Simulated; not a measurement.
# Be2B3As2: what a guessed cell relaxes into

The task: take a trial cell of Be2B3As2 to zero force and stress.

Program: an electronic-structure code. Level of theory: DFT PBE, scalar-relativistic, plane waves, PAW. These are calculated values, not measurements.

**1. Starting point**

It takes space group P-3m1 (No. 164, trigonal). Conventional cell: a = 3.213 Å, b = 3.213 Å, c = 7.812 Å, α = 90.00°, β = 90.00°, γ = 120.00°. Be (site symmetry 3m) is surrounded by 1 B at 1.00 Å. B (site symmetry 3m) has 1 Be at 1.00 Å in its first shell of neighbours. Around B (site symmetry -3m) lie 6 As at 2.25 Å. As (site symmetry 3m) is surrounded by 6 B at 2.15 to 2.25 Å and 3 Be at 2.80 Å.

Structure file:

```
Be B As
1.0
     3.21261    0.00000    0.00000
    -1.60631    2.78221    0.00000
     0.00000    0.00000    7.81171
Be B As
2 3 2
Cartesian
  0.0000 1.8548 4.4430
  1.6063 0.9274 3.3687
  0.0000 1.8548 5.4468
  1.6063 0.9274 2.3649
  0.0000 0.0000 0.0000
  0.0000 1.8548 1.2727
  1.6063 0.9274 6.5390
```

The cell is invented: species swapped into a database cell of Mg2H2O3 (P-3m1, No. 164), with As on the Mg sites, Be on the H sites and B on the O sites. Its size is a rough estimate.

**2. The guess as it stands, on a coarse mesh**

File input.yaml:

```yaml
crystal:
  lattice:
    - [3.21261437, 0.0, 0.0]
    - [-1.60630719, 2.78220566, 0.0]
    - [0.0, 0.0, 7.81170559]
  atoms:
    - { symbol: Be, position: [0.33333333, 0.66666667, 0.56876498] }
    - { symbol: Be, position: [0.66666667, 0.33333333, 0.43123502] }
    - { symbol: B, position: [0.33333333, 0.66666667, 0.697263] }
    - { symbol: B, position: [0.66666667, 0.33333333, 0.302737] }
    - { symbol: B, position: [0.0, 0.0, 0.0] }
    - { symbol: As, position: [0.33333333, 0.66666667, 0.16292199] }
    - { symbol: As, position: [0.66666667, 0.33333333, 0.83707801] }
basis:
  ecutwfc: 420
kpoints:
  mp_grid: { grid: [6, 6, 2] }
hamiltonian:
  xc: pbe
scf:
  occupations: { method: gaussian, width: 0.1 }
  lower_state_search: "off"
output:
  forces: true
  stress: true
  eigenvalues: true
```

Run with:

```sh
$ dft run input.yaml --threads 1 --pin off --max-ram 2560MiB --backend cpu --events-out ev --progress --plain --runs-dir out
```

Standard output, shortened:

```text
[...]
SCF converged after 8 iterations
Free energy (F): -10331.619287 eV
[...]
E sigma→0 (E₀):  -10331.615431 eV
Entropy (-TS):   -0.007713 eV (-1.102 meV/atom)
Fermi energy:    11.124690 eV
[...]
--- Forces (eV/Å), atoms counted from 1 ---
  atom   1  Be     0.00000000     0.00000000   -50.85003565
  atom   2  Be    -0.00000000    -0.00000000    50.85003565
  atom   3  B     -0.00000000     0.00000000    49.88324481
  atom   4  B      0.00000000    -0.00000000   -49.88324481
  atom   5  B     -0.00000000     0.00000000     0.00000000
  atom   6  As    -0.00000000    -0.00000000     1.83333794
  atom   7  As     0.00000000     0.00000000    -1.83333794
[...]
--- Stress (GPa, compression-positive) ---
       11.147405       0.000000      -0.000000
        0.000000      11.147405      -0.000000
        0.000000      -0.000000     235.019170
  P = ⅓ Tr σ = 85.7713 GPa (857.713 kbar)
--- Band table (eV; the first three rows and the last of 14) ---
[...]
```

It took 1.5 s on 1 thread of Intel Xeon Platinum 8488C (Sapphire Rapids), shared host; peak memory 0.39 GiB.

The probe gives pressure 85.8 GPa, largest force 50.85 eV/Å, gap on this mesh none (metal). A cheap, loose relaxation comes first.

(Continued in part 2 of 4.)
